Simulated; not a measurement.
# The series with 47 electrons, Ag to No⁵⁵⁺

What does a rising nuclear charge do to the levels of a fixed set of electrons? The series is run ion by ion, all in [Kr] 4d10 5s1.

The numbers are computed with a radial shooting solver on a logarithmic mesh, Libxc functionals (scalar-relativistic Kohn-Sham, r2SCAN, spin-polarised, spherical densities, finite nucleus; open shells are filled with parallel spins first), except any that are marked as measured or tabulated.

## (1) Starting point

```
electrons     : 47
ions          : Ag, Te⁵⁺, La¹⁰⁺, Sm¹⁵⁺, Ho²⁰⁺, Hf²⁵⁺, Ir³⁰⁺, Pb³⁵⁺, Fr⁴⁰⁺, U⁴⁵⁺, Bk⁵⁰⁺, No⁵⁵⁺
configuration : [Kr] 4d10 5s1
```

Outer shells as boxes (Hund's rule):

[Kr] 4d10 5s1
```
[Kr] core
4d [↑↓][↑↓][↑↓][↑↓][↑↓]
5s [↑ ]
```

In the logs a row gives level, spin channel, occupation and eigenvalue; Etot, Ekin, Encl (electron-nucleus), Eh (Hartree) and Exc are energies, all in hartree; err is the last residual, it the number of iterations.

## (2) Ag

Settings of this run:

```text
Z 47
configuration [Kr] 4d10 5s1
relativity scalar-relativistic
functional r2scan,r2scan
spin polarised
nucleus finite rms 4.5454 fm
c 137.035999084
```

The log of the run:

```text
1s      1   1.0000        -932.67488084
2s      1   1.0000        -137.83546124
2p      1   3.0000        -123.52853030
3s      1   1.0000         -25.47900769
3p      1   3.0000         -20.74151803
3d      1   5.0000         -13.28860378
4s      1   1.0000          -3.58627565
4p      1   3.0000          -2.21417993
4d      1   5.0000          -0.28356568
5s      1   1.0000          -0.18229908
1s      2   1.0000        -932.67421688
2s      2   1.0000        -137.83631422
2p      2   3.0000        -123.52899662
3s      2   1.0000         -25.47851830
3p      2   3.0000         -20.74108794
3d      2   5.0000         -13.28862329
4s      2   1.0000          -3.58730182
4p      2   3.0000          -2.21496892
4d      2   5.0000          -0.27562799
5s      2   0.0000          -0.12721416
Etot -5316.675574461493
Ekin 5523.478336470869
Encl -12851.53997290766
Eh 2161.0258502526053
Exc -149.63978827730762
err 3.2638897527524815e-06
it 13
```

Highest occupied level: 5s up at -4.961 eV.

From the orbitals of this run (lengths in bohr):

```
  level  occupation  energy (eV)     <r>  outermost maximum (interpolated)  90 % within  nodes
4s down           1      -97.615  0.9154                             0.825         1.33      3
  4s up           1      -97.588  0.9155                             0.824         1.33      3
4p down           3      -60.272   1.003                             0.878         1.48      2
  4p up           3      -60.251   1.004                             0.878         1.49      2
  4d up           5       -7.716   1.425                              1.04         2.33      1
4d down           5       -7.500   1.394                              1.03         2.26      1
  5s up           1       -4.961   3.127                              2.53         4.75      4
5s down           0       -3.462   3.186                              2.50         4.92      4
```

The radial density on a logarithmic grid:

```
r (bohr)  4πr²ρ (e/bohr)
 0.00107           1.395
 0.00165           3.016
 0.00257           6.326
 0.00399           12.65
 0.00619           23.50
 0.00962           38.98
  0.0149           54.51
  0.0232           60.08
  0.0360           53.30
  0.0559           56.13
  0.0868           74.87
   0.134           64.26
   0.208           51.96
   0.322           59.16
   0.500           24.48
   0.777           18.19
    1.21           13.69
    1.87           4.073
    2.91          0.9641
    4.52          0.1718
    7.01         0.01059
```

## (3) Te⁵⁺

Settings of this run:

```text
Z 52
configuration [Kr] 4d10 5s1
relativity scalar-relativistic
functional r2scan,r2scan
spin polarised
nucleus finite rms 4.7423 fm
c 137.035999084
```

The log of the run:

```text
1s      1   1.0000       -1166.56888432
2s      1   1.0000        -181.32435865
2p      1   3.0000        -162.88302835
3s      1   1.0000         -38.04407994
3p      1   3.0000         -32.00818368
3d      1   5.0000         -22.89779153
4s      1   1.0000          -8.31781602
4p      1   3.0000          -6.43562307
4d      1   5.0000          -3.67276999
5s      1   1.0000          -2.41644630
1s      2   1.0000       -1166.56648608
2s      2   1.0000        -181.32381482
2p      2   3.0000        -162.88203625
3s      2   1.0000         -38.04174426
3p      2   3.0000         -32.00567922
3d      2   5.0000         -22.89550487
4s      2   1.0000          -8.31097249
4p      2   3.0000          -6.42821828
4d      2   5.0000          -3.65776384
5s      2   0.0000          -2.31017180
Etot -6789.694317244518
Ekin 7114.138103281011
Encl -16322.85518474691
Eh 2593.5022473685317
Exc -174.47948314715097
err 4.009892143903527e-06
it 12
```

5s up is the highest filled level (-65.755 eV).

## (4) La¹⁰⁺

Settings of this run:

```text
Z 57
configuration [Kr] 4d10 5s1
relativity scalar-relativistic
functional r2scan,r2scan
spin polarised
nucleus finite rms 4.855 fm
c 137.035999084
```

The log of the run:

```text
1s      1   1.0000       -1431.84292291
2s      1   1.0000        -233.14622298
2p      1   3.0000        -209.40797406
3s      1   1.0000         -54.29685094
3p      1   3.0000         -46.67020898
3d      1   5.0000         -35.72851956
4s      1   1.0000         -15.17551730
4p      1   3.0000         -12.66486888
4d      1   5.0000          -9.00429384
5s      1   1.0000          -5.96310952
1s      2   1.0000       -1431.83860501
2s      2   1.0000        -233.14440528
2p      2   3.0000        -209.40560569
3s      2   1.0000         -54.29282977
3p      2   3.0000         -46.66582133
3d      2   5.0000         -35.72422926
4s      2   1.0000         -15.16309177
4p      2   3.0000         -12.65169775
4d      2   5.0000          -8.98439297
5s      2   0.0000          -5.81417084
Etot -8468.625771724965
Ekin 8958.965242453825
Encl -20240.80260278193
Eh 3012.398656774311
Exc -199.18706817117175
err 4.902130968149154e-06
it 11
```

Highest occupied level: 5s up at -162.26 eV.

## (5) Sm¹⁵⁺

Settings of this run:

```text
Z 62
configuration [Kr] 4d10 5s1
relativity scalar-relativistic
functional r2scan,r2scan
spin polarised
nucleus finite rms 5.0819 fm
c 137.035999084
```

The log of the run:

```text
1s      1   1.0000       -1729.82863330
2s      1   1.0000        -293.50611961
2p      1   3.0000        -262.97953796
3s      1   1.0000         -74.09350756
3p      1   3.0000         -64.49973302
3d      1   5.0000         -51.51882580
4s      1   1.0000         -23.93962909
4p      1   3.0000         -20.66916304
4d      1   5.0000         -16.04877871
5s      1   1.0000         -10.69555424
1s      2   1.0000       -1729.82224893
2s      2   1.0000        -293.50303561
2p      2   3.0000        -262.97580916
3s      2   1.0000         -74.08785040
3p      2   3.0000         -64.49353518
3d      2   5.0000         -51.51264755
4s      2   1.0000         -23.92246174
4p      2   3.0000         -20.65104053
4d      2   5.0000         -16.02418576
5s      2   0.0000         -10.50572163
Etot -10358.870362871157
Ekin 11077.769743170284
Encl -24641.962619909867
Eh 3429.465217550474
Exc -224.14270368204797
err 3.4708179586781375e-06
it 11
```

The top filled level is 5s up, -291.04 eV.

## (6) Ho²⁰⁺

Settings of this run:

```text
Z 67
configuration [Kr] 4d10 5s1
relativity scalar-relativistic
functional r2scan,r2scan
spin polarised
nucleus finite rms 5.2022 fm
c 137.035999084
```

The log of the run:

```text
1s      1   1.0000       -2062.36252048
2s      1   1.0000        -362.89152561
2p      1   3.0000        -323.66978030
3s      1   1.0000         -97.51511975
3p      1   3.0000         -85.47042191
3d      1   5.0000         -70.20055885
4s      1   1.0000         -34.60149097
4p      1   3.0000         -30.40665523
4d      1   5.0000         -24.74734031
5s      1   1.0000         -16.59769838
1s      2   1.0000       -2062.35391681
2s      2   1.0000        -362.88713745
2p      2   3.0000        -323.66467642
3s      2   1.0000         -97.50780999
3p      2   3.0000         -85.46241484
3d      2   5.0000         -70.19251163
4s      2   1.0000         -34.57987304
4p      2   3.0000         -30.38387217
4d      2   5.0000         -24.71802411
5s      2   0.0000         -16.36836281
Etot -12467.59391391594
Ekin 13496.084990853293
Encl -29562.56693577323
Eh 3848.3956320549023
Exc -249.50760105090575
err 8.395855043868526e-07
it 12
```

5s up is the highest filled level (-451.65 eV).

## (7) Hf²⁵⁺

Settings of this run:

```text
Z 72
configuration [Kr] 4d10 5s1
relativity scalar-relativistic
functional r2scan,r2scan
spin polarised
nucleus finite rms 5.347 fm
c 137.035999084
```

The log of the run:

```text
1s      1   1.0000       -2431.65971011
2s      1   1.0000        -441.94526039
2p      1   3.0000        -391.60653315
3s      1   1.0000        -124.72147281
3p      1   3.0000        -109.60743938
3d      1   5.0000         -91.75001263
4s      1   1.0000         -47.20619068
4p      1   3.0000         -41.87649046
4d      1   5.0000         -35.07856072
5s      1   1.0000         -23.68383618
1s      2   1.0000       -2431.64871604
2s      2   1.0000        -441.93950224
2p      2   3.0000        -391.60002140
3s      2   1.0000        -124.71244774
3p      2   3.0000        -109.59757401
3d      2   5.0000         -91.74005393
4s      2   1.0000         -47.18015250
4p      2   3.0000         -41.84910460
4d      2   5.0000         -35.04439096
5s      2   0.0000         -23.41656140
Etot -14803.419193313843
Ekin 16245.555639718434
Encl -35044.82743426765
Eh 4271.254099308431
Exc -275.4014980730544
err 5.3245772340654985e-06
it 11
```

5s up is the highest filled level (-644.47 eV).

## (8) Ir³⁰⁺

Settings of this run:

```text
Z 77
configuration [Kr] 4d10 5s1
relativity scalar-relativistic
functional r2scan,r2scan
spin polarised
nucleus finite rms 5.4032 fm
c 137.035999084
```

The log of the run:

```text
1s      1   1.0000       -2840.45437430
2s      1   1.0000        -531.48040361
2p      1   3.0000        -466.94949922
3s      1   1.0000        -155.93397624
3p      1   3.0000        -136.96071958
3d      1   5.0000        -116.16137468
4s      1   1.0000         -61.82961147
4p      1   3.0000         -55.09483919
4d      1   5.0000         -47.03565648
5s      1   1.0000         -31.98520938
1s      2   1.0000       -2840.44078890
2s      2   1.0000        -531.47318175
2p      2   3.0000        -466.94152917
3s      2   1.0000        -155.92313124
3p      2   3.0000        -136.94890231
3d      2   5.0000        -116.14941032
4s      2   1.0000         -61.79903000
4p      2   3.0000         -55.06277458
4d      2   5.0000         -46.99643169
5s      2   0.0000         -31.68184319
Etot -17376.784089811303
Ekin 19366.549676852017
Encl -41140.963908141595
Eh 4699.57043363853
Exc -301.9402921602566
err 5.922701707786708e-06
it 10
```

Highest occupied level: 5s up at -870.36 eV.

## (9) Pb³⁵⁺

Settings of this run:

```text
Z 82
configuration [Kr] 4d10 5s1
relativity scalar-relativistic
functional r2scan,r2scan
spin polarised
nucleus finite rms 5.5012 fm
c 137.035999084
```

The log of the run:

```text
1s      1   1.0000       -3291.99040165
2s      1   1.0000        -632.49544673
2p      1   3.0000        -549.88405263
3s      1   1.0000        -191.43364021
3p      1   3.0000        -167.59679844
3d      1   5.0000        -143.43833450
4s      1   1.0000         -78.57312658
4p      1   3.0000         -70.08787067
4d      1   5.0000         -60.61935479
5s      1   1.0000         -41.54636184
1s      2   1.0000       -3291.97398159
2s      2   1.0000        -632.48663603
2p      2   3.0000        -549.87455430
3s      2   1.0000        -191.42082576
3p      2   3.0000        -167.58288943
3d      2   5.0000        -143.42422006
4s      2   1.0000         -78.53777761
4p      2   3.0000         -70.05096054
4d      2   5.0000         -60.57481201
5s      2   0.0000         -41.20905583
Etot -20199.980673278515
Ekin 22909.417124434185
Encl -47914.82559273481
Eh 5134.674677387333
Exc -329.24688236522434
err 2.587837690650593e-06
it 10
```

5s up is the highest filled level (-1130.5 eV).

## (10) Fr⁴⁰⁺

Settings of this run:

```text
Z 87
configuration [Kr] 4d10 5s1
relativity scalar-relativistic
functional r2scan,r2scan
spin polarised
nucleus finite rms 5.6951 fm
c 137.035999084
```

The log of the run:

```text
1s      1   1.0000       -3790.17672222
2s      1   1.0000        -746.22260407
2p      1   3.0000        -640.61877949
3s      1   1.0000        -231.57083084
3p      1   3.0000        -201.59555884
3d      1   5.0000        -173.59040197
4s      1   1.0000         -97.56499709
4p      1   3.0000         -86.88906288
4d      1   5.0000         -75.83493086
5s      1   1.0000         -52.42502349
1s      2   1.0000       -3790.15716587
2s      2   1.0000        -746.21203972
2p      2   3.0000        -640.60765765
3s      2   1.0000        -231.55584422
3p      2   3.0000        -201.57936484
3d      2   5.0000        -173.57393751
4s      2   1.0000         -97.52458532
4p      2   3.0000         -86.84706953
4d      2   5.0000         -75.78474782
5s      2   0.0000         -52.05623630
Etot -23287.62651939497
Ekin 26938.025678875492
Encl -55446.05010655364
Eh 5577.859296656041
Exc -357.46138837286486
err 2.06328523792287e-06
it 10
```

The top filled level is 5s up, -1426.6 eV.

## (11) U⁴⁵⁺

Settings of this run:

```text
Z 92
configuration [Kr] 4d10 5s1
relativity scalar-relativistic
functional r2scan,r2scan
spin polarised
nucleus finite rms 5.8571 fm
c 137.035999084
```

The log of the run:

```text
1s      1   1.0000       -4339.97688695
2s      1   1.0000        -874.22763468
2p      1   3.0000        -739.38371494
3s      1   1.0000        -276.78927614
3p      1   3.0000        -239.04862353
3d      1   5.0000        -206.63073992
4s      1   1.0000        -118.96737982
4p      1   3.0000        -105.53797295
4d      1   5.0000         -92.69066798
5s      1   1.0000         -64.69465931
1s      2   1.0000       -4339.95381115
2s      2   1.0000        -874.21509837
2p      2   3.0000        -739.37083908
3s      2   1.0000        -276.77184643
3p      2   3.0000        -239.02988441
3d      2   5.0000        -206.61165775
4s      2   1.0000        -118.92156075
4p      2   3.0000        -105.49059692
4d      2   5.0000         -92.63445977
5s      2   0.0000         -64.29716462
Etot -26657.763414254434
Ekin 31537.629949253253
Encl -63839.14093847977
Eh 6030.504079109931
Exc -386.7565041378446
err 2.824518321068221e-06
it 10
```

Highest occupied level: 5s up at -1760.4 eV.

## (12) Bk⁵⁰⁺

Settings of this run:

```text
Z 97
configuration [Kr] 4d10 5s1
relativity scalar-relativistic
functional r2scan,r2scan
spin polarised
nucleus finite rms 5.8153 fm
c 137.035999084
```

The log of the run:

```text
1s      1   1.0000       -4947.98032004
2s      1   1.0000       -1018.56771009
2p      1   3.0000        -846.42883130
3s      1   1.0000        -327.66576305
3p      1   3.0000        -280.05847909
3d      1   5.0000        -242.57462463
4s      1   1.0000        -142.98902895
4p      1   3.0000        -126.07961881
4d      1   5.0000        -111.19690830
5s      1   1.0000         -78.44963592
1s      2   1.0000       -4947.95322403
2s      2   1.0000       -1018.55290854
2p      2   3.0000        -846.41401976
3s      2   1.0000        -327.64552733
3p      2   3.0000        -280.03684511
3d      2   5.0000        -242.55256879
4s      2   1.0000        -142.93743206
4p      2   3.0000        -126.02650399
4d      2   5.0000        -111.13422080
5s      2   0.0000         -78.02654211
Etot -30333.495824874044
Ekin 36828.22253438628
Encl -73238.55672210167
Eh 6494.197249663512
Exc -417.35888682217103
err 3.588410066951623e-06
it 10
```

The top filled level is 5s up, -2134.7 eV.

## (13) No⁵⁵⁺

Settings of this run:

```text
Z 102
configuration [Kr] 4d10 5s1
relativity scalar-relativistic
functional r2scan,r2scan
spin polarised
nucleus finite rms 5.8989 fm
c 137.035999084
```

The log of the run:

```text
1s      1   1.0000       -5621.28840387
2s      1   1.0000       -1181.67115379
2p      1   3.0000        -962.03270676
3s      1   1.0000        -384.88294121
3p      1   3.0000        -324.74116602
3d      1   5.0000        -281.44090290
4s      1   1.0000        -169.87729113
4p      1   3.0000        -148.56525260
4d      1   5.0000        -131.36629255
5s      1   1.0000         -93.80224295
1s      2   1.0000       -5621.25663749
2s      2   1.0000       -1181.65369883
2p      2   3.0000        -962.01570981
3s      2   1.0000        -384.85942690
3p      2   3.0000        -324.71617928
3d      2   5.0000        -281.41541525
4s      2   1.0000        -169.81957452
4p      2   3.0000        -148.50601358
4d      2   5.0000        -131.29661855
5s      2   0.0000         -93.35686718
Etot -34340.41733854034
Ekin 42952.843031215365
Encl -83814.34186640536
Eh 6970.606444575211
Exc -449.524947925559
err 3.3890945729255674e-06
it 10
```

Highest occupied level: 5s up at -2552.5 eV.

## (14) All runs together

```
  ion  E (hartree)  ε(4p up) (eV)  ε(4d up) (eV)  ε(4d down) (eV)  ε(5s up) (eV)  ε(5s down, empty) (eV)  <r>(5s up) (bohr)
   Ag  -5316.67557        -60.251         -7.716           -7.500         -4.961                  -3.462              3.127
 Te⁵⁺  -6789.69432        -175.12        -99.941          -99.533        -65.755                 -62.863              1.813
La¹⁰⁺   -8468.6258        -344.63        -245.02          -244.48        -162.26                 -158.21              1.374
Sm¹⁵⁺  -10358.8704        -562.44        -436.71          -436.04        -291.04                 -285.88              1.120
Ho²⁰⁺  -12467.5939        -827.41        -673.41          -672.61        -451.65                 -445.41             0.9500
Hf²⁵⁺  -14803.4192        -1139.5        -954.54          -953.61        -644.47                 -637.20             0.8251
Ir³⁰⁺  -17376.7841        -1499.2        -1279.9          -1278.8        -870.36                 -862.11             0.7288
Pb³⁵⁺  -20199.9807        -1907.2        -1649.5          -1648.3        -1130.5                 -1121.4             0.6516
Fr⁴⁰⁺  -23287.6265        -2364.4        -2063.6          -2062.2        -1426.6                 -1416.5             0.5881
 U⁴⁵⁺  -26657.7634        -2871.8        -2522.2          -2520.7        -1760.4                 -1749.6             0.5346
Bk⁵⁰⁺  -30333.4958        -3430.8        -3025.8          -3024.1        -2134.7                 -2123.2             0.4887
No⁵⁵⁺  -34340.4173        -4042.7        -3574.7          -3572.8        -2552.5                 -2540.4             0.4486
```

What this shows: From Ag to No⁵⁵⁺ the 5s up level deepens by a factor 515 and shrinks by a factor 6.97. The order of these tabulated levels, which need not hold every outer shell, does not change along the series. The configuration is held, so it need not be the ground state of every ion.

Run times: 12 timed runs behind this needed 0.1 to 0.13 s of wall time each (median 0.11 s), on one thread (processor not recorded).
